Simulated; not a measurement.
# Cs3LaF2: one candidate of a structure search, part 2 of 2

Aim: relax a trial structure of Cs3LaF2 and see where it ends.

DFT PBE, scalar-relativistic, plane waves, PAW. Earlier steps stand in the parts before.

## 4. Variant: dr2_threshold 1.0e-05

input.yaml

```yaml
crystal:
  lattice:
    - [8.4506271989, -3.6e-09, 0.0]
    - [-4.2253135964, 7.3184578339, 0.0]
    - [0.0, 0.0, 3.7272543805]
  atoms:
    - { symbol: Cs, position: [0.5, 0.5, 0.4488596989] }
    - { symbol: Cs, position: [0.5, 0.0, 0.4488596989] }
    - { symbol: Cs, position: [0.0, 0.5, 0.4488596989] }
    - { symbol: La, position: [0.0, 0.0, 0.9493887813] }
    - { symbol: F, position: [0.6666666667, 0.3333333333, 0.948834536] }
    - { symbol: F, position: [0.3333333333, 0.6666666667, 0.948834536] }
basis:
  ecutwfc: 420
kpoints:
  mp_grid: { grid: [6, 6, 8] }
hamiltonian:
  xc: pbe
scf:
  occupations: { method: gaussian, width: 0.1 }
  convergence: { dr2_threshold: 1.0e-05 }
output:
  forces: true
  eigenvalues: true
  stress: true
```

Run with:

```bash
> dft run input.yaml --threads 1 --pin off --max-ram 2560MiB --backend cpu --events-out ev --progress --plain --runs-dir out
```

The log of the run (excerpt; [...] marks lines left out):

```text
Warning: scf.convergence.dr2_threshold = 1e-5 eV is looser than this run's default, which is 1e-7 eV or tighter. The error in the forces grows as the threshold's square root, so leave the key out unless less accurate forces are enough
Warning: output.stress: scf.convergence.dr2_threshold = 1e-5 eV is looser than the 6e-10 eV advised for a printed stress (1e-10 eV for each atom of the cell: 6). What an SCF threshold leaves in a stress goes as its square root, and in the free energy as the threshold itself, and one [...]
Warning: RAYON_NUM_THREADS=1 ignored (pool sized by the plan → 1); use --threads N
[...]
Pseudopotentials: kind: paw
Pseudopotential: Cs, paw, valence charge 9, recommended cutoff 420 eV (normal), Cs.paw
Pseudopotential: La, paw, valence charge 11, recommended cutoff 420 eV (normal), La.paw
Pseudopotential: F, paw, valence charge 7, recommended cutoff 420 eV (normal), F.paw
Functional definition: PBE
[...]
Crystal: 6 atoms, lattice volume = 230.514 Å³
Basis set: ecut = 420 eV, 4519 PW (Γ), exchange–correlation on 120×120×50 points (8 copies of the dense FFT grid, shifted against one another)
[...]
Symmetry: 12 space group operations
Space group: P6mm (ITA 183), of the structure as read, at distance tolerance 6.1e-5 Å
k-points: 35 of 288 (time reversal used)
[...]
SCF iter   1: F=—  HF=-24881.670314 eV  |F-HF|=—  |Δ(HF+E_count)|=         —  Δρ=3.63e-3  dr2=2.92e-2  ethr=1.77e-3  ⟨swp⟩=6.5  Hψ=4919  notcnv=0
[...]
SCF iter   8: F=-24881.663045 eV  HF=-24881.663045 eV  |F-HF|=5.60e-7  |Δ(HF+E_count)|=   2.45e-6  Δρ=1.59e-5  dr2=1.40e-6  ethr=1.92e-8  ⟨swp⟩=8.0  Hψ=5542  notcnv=0
[...]
SCF converged after 8 iterations
Free energy (F): -24881.663045 eV
[...]
E sigma→0 (E₀):  -24881.637409 eV
Entropy (-TS):   -0.051272 eV (-8.545 meV/atom)
Fermi energy:    6.349159 eV
[...]
--- Forces (eV/Å), atoms counted from 1 ---
  atom   1  Cs     0.00000000     0.00000000     0.00000115
  atom   2  Cs    -0.00000000     0.00000000     0.00000115
  atom   3  Cs     0.00000000     0.00000000     0.00000115
  atom   4  La    -0.00000000     0.00000000    -0.00025602
  atom   5  F      0.00000000     0.00000000     0.00013002
  atom   6  F     -0.00000000    -0.00000000     0.00013002
[...]
--- Stress (GPa, compression-positive) ---
        0.048555       0.000000      -0.000000
       -0.000000       0.048555       0.000000
        0.000000       0.000000       0.003164
  P = ⅓ Tr σ = 0.0334 GPa (0.334 kbar)
--- Band table (eV; the first three rows and the last of 35) ---
[...]
```

It took 22 s on 1 thread of Intel Xeon Platinum 8223CL at 3.00GHz (Skylake/Cascade Lake), shared host; peak memory 0.59 GiB.

| run | ending | energy change | pressure (GPa) | gap (eV) | force (eV/Å) | cycles | time |
| --- | --- | --- | --- | --- | --- | --- | --- |
| step 3 | converged | 0 | 0.0 | 0.00 | 0.00 | - | 7.2 min |
| variant | converged | 0.0 meV/atom | 0.0 | 0.00 | 0.00 | 8 | 22 s |

Same state: the changed convergence setting leaves the energy within 0.5 meV/atom.

## 5. Relaxing again on a mesh for the new cell

input.yaml

```yaml
crystal:
  lattice:
    - [8.4506271989, -3.6e-09, 0.0]
    - [-4.2253135964, 7.3184578339, 0.0]
    - [0.0, 0.0, 3.7272543805]
  atoms:
    - { symbol: Cs, position: [0.5, 0.5, 0.4488596989] }
    - { symbol: Cs, position: [0.5, 0.0, 0.4488596989] }
    - { symbol: Cs, position: [0.0, 0.5, 0.4488596989] }
    - { symbol: La, position: [0.0, 0.0, 0.9493887813] }
    - { symbol: F, position: [0.6666666667, 0.3333333333, 0.948834536] }
    - { symbol: F, position: [0.3333333333, 0.6666666667, 0.948834536] }
basis:
  ecutwfc: 420
kpoints:
  mp_grid: { grid: [6, 6, 10] }
hamiltonian:
  xc: pbe
scf:
  occupations: { method: gaussian, width: 0.1 }
output:
  forces: true
  stress: true
  eigenvalues: true
relax:
  adjacent_minimum: "off"
  f_tol: 0.01
  max_steps: 80
  cell: { stress_tol: 0.05 }
```

Run with:

```bash
> dft run input.yaml --threads 1 --pin off --max-ram 2560MiB --backend cpu --events-out ev --progress --plain --runs-dir out
```

The log of the run (excerpt; [...] marks lines left out):

```text
Warning: RAYON_NUM_THREADS=1 ignored (pool sized by the plan → 1); use --threads N
[...]
[... 5 set-up lines as earlier in the session ...]
[...]
Crystal: 6 atoms, lattice volume = 230.514 Å³
Basis set: ecut = 420 eV, 4519 PW (Γ), exchange–correlation on 120×120×50 points (8 copies of the dense FFT grid, shifted against one another)
Bands: 32, of which v1, the nominal top of the filled ones, is band 26 counted from 1 (25 counted from 0)
[... 2 set-up lines as earlier in the session ...]
k-points: 42 of 360 (time reversal used)
[...]
  P = ⅓ Tr σ = 0.0117 GPa (0.117 kbar)
--- Band table (eV; the first three rows and the last of 42) ---
[...]
--- Relaxed structure (2 steps of the walk, 2 accepted, 1 SCFs on fresh bases) ---
  F+E_penalty+E_count = -24881.66334782 eV   max|allowed force component| = 2.182e-4 eV/Å   (the final SCF, on the basis selected at the relaxed cell)
  cell:  # Å, volume = 230.8440 Å³
    - [8.460942628137193, -3.5652649325493214e-9, 1.165105902498893e-45]
    - [-4.230471310980987, 7.327391257712115, -2.3945448561350908e-36]
    - [0.0, -1.2195298527210161e-36, 3.723491773163902]
  atoms:
    - { symbol: Cs, position: [0.5, 0.5, 0.44886252879294875] }
    - { symbol: Cs, position: [0.5, 7.470615864655497e-38, 0.44886252879294875] }
    - { symbol: Cs, position: [-2.7755575615628914e-17, 0.5, 0.44886252879294875] }
    - { symbol: La, position: [-2.2614188754127005e-36, -9.137521843586314e-38, 0.9493330974423058] }
    - { symbol: F, position: [0.6666666666666669, 0.33333333333333337, 0.948858133089424] }
    - { symbol: F, position: [0.33333333333333337, 0.6666666666666669, 0.948858133089424] }
```

It took 83 s on 1 thread of Intel Xeon Platinum 8223CL at 3.00GHz (Skylake/Cascade Lake), shared host; peak memory 0.67 GiB.

Relaxation path:

| step | E - E(step 1) (eV/cell) | largest force component (eV/Å) | pressure (GPa) | volume (Å³) |
| --- | --- | --- | --- | --- |
| 1 | 0.0000 | 0.0003 | 0.03 | 230.51 |
| 2 | 0.0000 | 0.0002 | 0.01 | 230.84 |
| 3 | -0.0002 | 0.0002 | 0.01 | 230.84 |

Step 1 is the start. Step 3 repeats the geometry before it on a plane-wave basis chosen anew for that cell, so its energy need not be comparable with the rows above.

|  | before | after | change |
| --- | --- | --- | --- |
| a (Å) | 8.451 | 8.461 | +0.1 % |
| b (Å) | 8.451 | 8.461 | +0.1 % |
| c (Å) | 3.727 | 3.723 | -0.1 % |
| volume (Å³/atom) | 38.42 | 38.47 | +0.1 % |
| shortest distance (Å) | 3.070 | 3.071 | 0.0 % |
| space group (0.01 Å) | P6/mmm | P6/mmm | same |

## 6. Variant: ecutwfc 40.4 Ry, hubbard.sites [{species: La, l: f, u_eff: 8.0}], hubbard.double_counting amf, dr2_threshold 1.0e-08

input.yaml

```yaml
crystal:
  lattice:
    - [8.4609426281, -3.6e-09, 0.0]
    - [-4.230471311, 7.3273912577, 0.0]
    - [0.0, 0.0, 3.7234917732]
  atoms:
    - { symbol: Cs, position: [0.5, 0.5, 0.4488625288] }
    - { symbol: Cs, position: [0.5, 0.0, 0.4488625288] }
    - { symbol: Cs, position: [0.0, 0.5, 0.4488625288] }
    - { symbol: La, position: [0.0, 0.0, 0.9493330974] }
    - { symbol: F, position: [0.6666666667, 0.3333333333, 0.9488581331] }
    - { symbol: F, position: [0.3333333333, 0.6666666667, 0.9488581331] }
basis:
  ecutwfc: "40.4 Ry"
kpoints:
  mp_grid: { grid: [6, 6, 10] }
hamiltonian:
  xc: pbe
  hubbard: { sites: [{ species: La, l: f, u_eff: 8.0 }], double_counting: amf }
scf:
  occupations: { method: gaussian, width: 0.1 }
  convergence: { dr2_threshold: 1.0e-08 }
output:
  forces: true
  eigenvalues: true
  stress: true
```

Run with:

```bash
> dft run input.yaml --threads 1 --pin off --max-ram 2560MiB --backend cpu --events-out ev --progress --plain --runs-dir out
```

The log of the run (excerpt; [...] marks lines left out):

```text
Warning: output.stress: scf.convergence.dr2_threshold = 1e-8 eV is looser than the 6e-10 eV advised for a printed stress (1e-10 eV for each atom of the cell: 6). What an SCF threshold leaves in a stress goes as its square root, and in the free energy as the threshold itself, and one [...]
Warning: RAYON_NUM_THREADS=1 ignored (pool sized by the plan → 1); use --threads N
Cs: projections on atomic orbitals take those of the free atom [Kr 4d10] 5s2 5p6 6s1, of charge +0.00 (hamiltonian.pseudopotentials.projection_atoms); the dataset's partial waves leave at most 8.5e-6 of an orbital's norm unspanned inside its sphere
La: projections on atomic orbitals take those of the free atom [Kr 4d10] 4f0 5s2 5p6 5d1 6s2, of charge +0.00 (hamiltonian.pseudopotentials.projection_atoms); the dataset's partial waves leave at most 1.9e-5 of an orbital's norm unspanned inside its sphere
[...]
SCF iter  17: F=-24881.676662 eV  HF=-24881.676662 eV  |F-HF|=7.24e-10  |Δ(HF+E_count)|=  6.66e-10  Δρ=6.89e-7  dr2=1.44e-9  ethr=1.92e-11  ⟨swp⟩=15.3  Hψ=9660  notcnv=0
[...]
SCF converged after 17 iterations
Free energy (F): -24881.676662 eV
[...]
E sigma→0 (E₀):  -24881.647930 eV
Entropy (-TS):   -0.057465 eV (-9.578 meV/atom)
Fermi energy:    6.343040 eV
[...]
DFT+U double counting: amf (around mean field; hamiltonian.hubbard.double_counting)
--- Forces (eV/Å), atoms counted from 1 ---
  atom   1  Cs     0.00000000    -0.00000000     0.00002508
  atom   2  Cs     0.00000000     0.00000000     0.00002508
  atom   3  Cs    -0.00000000     0.00000000     0.00002508
  atom   4  La     0.00000000     0.00000000    -0.00021634
  atom   5  F     -0.00000000     0.00000000     0.00007010
  atom   6  F     -0.00000000    -0.00000000     0.00007010
[...]
--- Stress (GPa, compression-positive) ---
        0.033486       0.000000       0.000000
        0.000000       0.033486       0.000000
       -0.000000      -0.000000      -0.017659
  P = ⅓ Tr σ = 0.0164 GPa (0.164 kbar)
--- Band table (eV; the first three rows and the last of 42) ---
[...]
Occupation matrices written to <dir>
```

Wall time 98 s (1 thread of Intel Xeon Platinum 8223CL at 3.00GHz (Skylake/Cascade Lake), shared host); peak memory 1.1 GiB.

| run | ending | energy change | pressure (GPa) | gap (eV) | force (eV/Å) | cycles | time |
| --- | --- | --- | --- | --- | --- | --- | --- |
| step 5 | converged | 0 | 0.0 | 0.00 | 0.00 | - | 83 s |
| variant | converged | -2.2 meV/atom (Hubbard term changed: no physical gain or loss) | 0.0 | 0.00 | 0.00 | 17 | 98 s |

Changing the cutoff, Hubbard U, double counting of the Hubbard term and convergence setting moves the energy by -2.2 meV/atom. The U term adds an energy of its own, so the shift says nothing about which run is better.

## 7. What came out

This closing draws on all 2 parts. Changes of volume or cell count from the first structure of part 1.

```
                                                              quantity                                                                       value
                                symmetry at the end (tolerance 0.05 Å)                                                space group P6/mmm (No. 191)
                                                     conventional cell  a = 8.461 Å, b = 8.461 Å, c = 3.723 Å, α = 90.00°, β = 90.00°, γ = 120.00°
                                                                volume                                                               38.47 Å³/atom
energy over the elements (uncorrected; H, N, O, F and Cl as molecules)                                                               -1.34 eV/atom
                                                       gap on the mesh                                                                none (metal)
```

The symmetry goes from space group P6mm (No. 183) to space group P6/mmm (No. 191) (read at 0.05 Å; 0.001 Å gives P6mm (No. 183)), and the volume per atom grows by 17.8 % from the first guess. It lies below the elements, which doesn't yet make it stable: competing phases were not computed in this session. No finished test with a distortion of lower symmetry is shown, so the end may be a saddle point. The runs treat La without spin-orbit coupling.
